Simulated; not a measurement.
**The series with 55 electrons, Cs to Lr⁴⁸⁺**

Aim: how levels and radii change as the nucleus grows at a fixed number of electrons, each ion in its NIST ground configuration.

The numbers are computed with a radial shooting solver on a logarithmic mesh, Libxc functionals (Dirac Kohn-Sham, PBEsol, spin-unpolarised, spherical densities, point nucleus; open shells fill j = l - 1/2 first), except any that are marked as measured or tabulated.

### Step 1. The atom as given

- electrons: 55
- ions: Cs, Eu⁸⁺, Lu¹⁶⁺, Au²⁴⁺, Fr³²⁺, Am⁴⁰⁺, Lr⁴⁸⁺
- configuration: NIST ground configuration of each

In the logs a row gives level, spin channel, occupation and eigenvalue; Etot, Ekin, Encl (electron-nucleus), Eh (Hartree) and Exc are energies, all in hartree; err is the last residual, it the number of iterations.

### Step 2. Cs, [Xe] 6s1

The run's settings:

```text
Z 55
configuration [Xe] 6s1
relativity Dirac
functional pbe_sol,pbe_sol
spin unpolarised
j_filling energy
nucleus point
c 137.035999084
```

Standard output:

```text
1s1/2   1   2.0000       -1313.96255170
2s1/2   1   2.0000        -206.04243285
2p1/2   1   2.0000        -193.85781451
2p3/2   1   4.0000        -180.92141592
3s1/2   1   2.0000         -42.82796191
3p1/2   1   2.0000         -37.73795057
3p3/2   1   4.0000         -35.25929754
3d3/2   1   4.0000         -26.30950797
3d5/2   1   6.0000         -25.78308004
4s1/2   1   2.0000          -8.07628794
4p1/2   1   2.0000          -6.24997050
4p3/2   1   4.0000          -5.74282029
4d3/2   1   4.0000          -2.77343806
4d5/2   1   6.0000          -2.68934686
5s1/2   1   2.0000          -0.98317260
5p1/2   1   2.0000          -0.53949275
5p3/2   1   4.0000          -0.47902544
6s1/2   1   1.0000          -0.07657752
Etot -7787.147461084939
Ekin 8292.533653367951
Encl -18939.655531430293
Eh 3049.4810325376257
Exc -189.50661556022257
err 8.87789348253555e-09
it 14
```

6s1/2 is the highest filled level (-2.084 eV).

Radial moments (bohr):

```csv
level,occupation,energy (eV),<r>,outermost maximum (interpolated),90 % within,nodes
4p1/2,2,-170.07,0.7208,0.657,1.05,2
4p3/2,4,-156.27,0.7484,0.681,1.09,2
4d3/2,4,-75.469,0.8311,0.716,1.26,1
4d5/2,6,-73.181,0.8416,0.725,1.27,1
5s1/2,2,-26.753,1.740,1.54,2.52,4
5p1/2,2,-14.680,2.020,1.73,2.99,3
5p3/2,4,-13.035,2.118,1.80,3.14,3
6s1/2,1,-2.084,5.680,4.82,8.44,5
```

Radial density 4πr²ρ:

```csv
r (bohr),4πr²ρ (e/bohr)
0.00107,2.552
0.00172,5.643
0.00275,11.95
0.00441,23.64
0.00707,41.92
0.0113,62.68
0.0182,72.98
0.0291,65.93
0.0467,69.33
0.0755,92.65
0.121,74.84
0.194,74.72
0.311,59.49
0.498,27.12
0.799,26.49
1.28,8.426
2.05,4.609
3.29,0.9228
5.28,0.2328
8.53,0.05873
```

### Step 3. Eu⁸⁺, [Kr] 4d10 4f5 5s2 5p2

Changes since step 2:

```diff
@@ -1,3 +1,3 @@
-Z 55
-configuration [Xe] 6s1
+Z 63
+configuration [Kr] 4d10 4f5 5s2 5p2
 relativity Dirac
```

Standard output:

```text
1s1/2   1   2.0000       -1779.65212775
2s1/2   1   2.0000        -295.94223720
2p1/2   1   2.0000        -281.01186590
2p3/2   1   4.0000        -257.21088367
3s1/2   1   2.0000         -68.70002096
3p1/2   1   2.0000         -62.25227166
3p3/2   1   4.0000         -57.40082999
3d3/2   1   4.0000         -46.23820820
3d5/2   1   6.0000         -45.18235601
4s1/2   1   2.0000         -17.23686722
4p1/2   1   2.0000         -14.74048281
4p3/2   1   4.0000         -13.65469652
4d3/2   1   4.0000          -9.53373670
4d5/2   1   6.0000          -9.33597032
4f5/2   1   5.0000          -4.44784430
4f7/2   1   0.0000          -4.41862268
5s1/2   1   2.0000          -5.57181673
5p1/2   1   2.0000          -4.77801517
5p3/2   1   0.0000          -4.56383306
Etot -10831.581658598838
Ekin 11780.746872389469
Encl -26337.818718536488
Eh 3960.599030248971
Exc -235.10884270079032
err 4.169938700623332e-09
it 15
```

4f5/2 is the highest filled level (-121.03 eV).

### Step 4. Lu¹⁶⁺, [Kr] 4d10 4f9

Changes since step 3:

```diff
@@ -1,3 +1,3 @@
-Z 63
-configuration [Kr] 4d10 4f5 5s2 5p2
+Z 71
+configuration [Kr] 4d10 4f9
 relativity Dirac
```

Standard output:

```text
1s1/2   1   2.0000       -2334.11632664
2s1/2   1   2.0000        -408.38497094
2p1/2   1   2.0000        -390.42174247
2p3/2   1   4.0000        -349.36682492
3s1/2   1   2.0000        -103.05528025
3p1/2   1   2.0000         -95.11265387
3p3/2   1   4.0000         -86.34962681
3d3/2   1   4.0000         -72.86818061
3d5/2   1   6.0000         -70.95468380
4s1/2   1   2.0000         -31.00015055
4p1/2   1   2.0000         -27.74436852
4p3/2   1   4.0000         -25.66761028
4d3/2   1   4.0000         -20.28288825
4d5/2   1   6.0000         -19.88828249
4f5/2   1   6.0000         -13.12817573
4f7/2   1   3.0000         -13.04905833
Etot -14486.356431246133
Ekin 16158.48140000599
Encl -35276.23654485982
Eh 4915.454203051682
Exc -284.05548944398606
err 7.516375326824564e-09
it 14
```

Highest occupied level: 4f7/2 at -355.08 eV.

### Step 5. Au²⁴⁺, [Kr] 4d10 4f9

Changes since step 4:

```diff
@@ -1,2 +1,2 @@
-Z 71
+Z 79
 configuration [Kr] 4d10 4f9
```

Standard output:

```text
1s1/2   1   2.0000       -2989.14528878
2s1/2   1   2.0000        -548.33244816
2p1/2   1   2.0000        -526.87589467
2p3/2   1   4.0000        -459.42665120
3s1/2   1   2.0000        -149.01659006
3p1/2   1   2.0000        -139.39481867
3p3/2   1   4.0000        -124.46612923
3d3/2   1   4.0000        -108.52810441
3d5/2   1   6.0000        -105.31758922
4s1/2   1   2.0000         -51.23181922
4p1/2   1   2.0000         -47.09925828
4p3/2   1   4.0000         -43.27404634
4d3/2   1   4.0000         -36.50042077
4d5/2   1   6.0000         -35.75338793
4f5/2   1   6.0000         -27.07503861
4f7/2   1   3.0000         -26.89346312
Etot -18793.38914309346
Ekin 21629.636791811317
Encl -45908.394876909464
Eh 5818.261267732631
Exc -332.89232572794714
err 3.994459994095966e-09
it 14
```

Highest occupied level: 4f7/2 at -731.81 eV.

### Step 6. Fr³²⁺, [Kr] 4d10 4f9

Changes since step 5:

```diff
@@ -1,2 +1,2 @@
-Z 79
+Z 87
 configuration [Kr] 4d10 4f9
```

Standard output:

```text
1s1/2   1   2.0000       -3758.09403450
2s1/2   1   2.0000        -719.00665076
2p1/2   1   2.0000        -693.48677042
2p3/2   1   4.0000        -586.53072787
3s1/2   1   2.0000        -206.43915417
3p1/2   1   2.0000        -194.92377285
3p3/2   1   4.0000        -170.52459286
3d3/2   1   4.0000        -152.02042309
3d5/2   1   6.0000        -146.92833523
4s1/2   1   2.0000         -77.09547390
4p1/2   1   2.0000         -71.98369265
4p3/2   1   4.0000         -65.32951613
4d3/2   1   4.0000         -57.11455520
4d5/2   1   6.0000         -55.81725363
4f5/2   1   6.0000         -45.26085245
4f7/2   1   3.0000         -44.90972756
Etot -23807.461513618724
Ekin 28488.043082925717
Encl -58649.48469497902
Eh 6738.199574430186
Exc -384.219475995603
err 3.344600015497845e-09
it 14
```

4f7/2 is the highest filled level (-1222.1 eV).

### Step 7. Am⁴⁰⁺, [Kr] 4d10 4f9

Changes since step 6:

```diff
@@ -1,2 +1,2 @@
-Z 87
+Z 95
 configuration [Kr] 4d10 4f9
```

Standard output:

```text
1s1/2   1   2.0000       -4661.27584413
2s1/2   1   2.0000        -926.58775036
2p1/2   1   2.0000        -896.20358851
2p3/2   1   4.0000        -730.82023922
3s1/2   1   2.0000        -276.96804163
3p1/2   1   2.0000        -263.27647536
3p3/2   1   4.0000        -224.57104146
3d3/2   1   4.0000        -203.38804973
3d5/2   1   6.0000        -195.66495334
4s1/2   1   2.0000        -109.11685490
4p1/2   1   2.0000        -102.90133345
4p3/2   1   4.0000         -91.81995587
4d3/2   1   4.0000         -82.11558004
4d5/2   1   6.0000         -80.00681554
4f5/2   1   6.0000         -67.59035347
4f7/2   1   3.0000         -66.97955775
Etot -29613.23127318462
Ekin 37226.63553394339
Encl -74088.79220874887
Eh 7688.148594131631
Exc -439.22319251077
err 3.342658903002371e-09
it 14
```

Highest occupied level: 4f7/2 at -1822.6 eV.

### Step 8. Lr⁴⁸⁺, [Kr] 4d10 4f9

Changes since step 7:

```diff
@@ -1,2 +1,2 @@
-Z 95
+Z 103
 configuration [Kr] 4d10 4f9
```

Standard output:

```text
1s1/2   1   2.0000       -5729.37258332
2s1/2   1   2.0000       -1180.61710030
2p1/2   1   2.0000       -1144.17239825
2p3/2   1   4.0000        -892.47634276
3s1/2   1   2.0000        -363.20151033
3p1/2   1   2.0000        -346.93739878
3p3/2   1   4.0000        -286.73265430
3d3/2   1   4.0000        -262.75094098
3d5/2   1   6.0000        -251.45779094
4s1/2   1   2.0000        -148.18868833
4p1/2   1   2.0000        -140.70243629
4p3/2   1   4.0000        -122.80274105
4d3/2   1   4.0000        -111.55862578
4d5/2   1   6.0000        -108.30240354
4f5/2   1   6.0000         -94.03167267
4f7/2   1   3.0000         -93.04493730
Etot -36337.28919888335
Ekin 48718.60836769502
Encl -93237.76629086645
Eh 8681.541827778876
Exc -499.67310349080066
err 2.650521127368241e-09
it 14
```

The top filled level is 4f7/2, -2531.9 eV.

### Step 9. All runs together

```csv
ion,E (hartree),ε(4s1/2) (eV),ε(4p1/2) (eV),ε(4p3/2) (eV),ε(4d3/2) (eV),ε(4d5/2) (eV),<r>(4d5/2) (bohr)
Cs,-7787.1475,-219.77,-170.07,-156.27,-75.469,-73.181,0.8416
Eu⁸⁺,-10831.5817,-469.04,-401.11,-371.56,-259.43,-254.04,0.6487
Lu¹⁶⁺,-14486.3564,-843.56,-754.96,-698.45,-551.93,-541.19,0.5293
Au²⁴⁺,-18793.3891,-1394.1,-1281.6,-1177.5,-993.23,-972.90,0.4379
Fr³²⁺,-23807.4615,-2097.9,-1958.8,-1777.7,-1554.2,-1518.9,0.3732
Am⁴⁰⁺,-29613.2313,-2969.2,-2800.1,-2498.5,-2234.5,-2177.1,0.3252
Lr⁴⁸⁺,-36337.2892,-4032.4,-3828.7,-3341.6,-3035.7,-2947.1,0.2880
```

From Cs to Lr⁴⁸⁺ the 4d5/2 level deepens by a factor 40.3 and shrinks by a factor 2.92. The order of these tabulated levels, which need not hold every outer shell, does not change along the series.

Time and hardware: 7 timed runs behind this needed 0.17 to 0.21 s of wall time each (median 0.18 s), on one thread (processor not recorded).
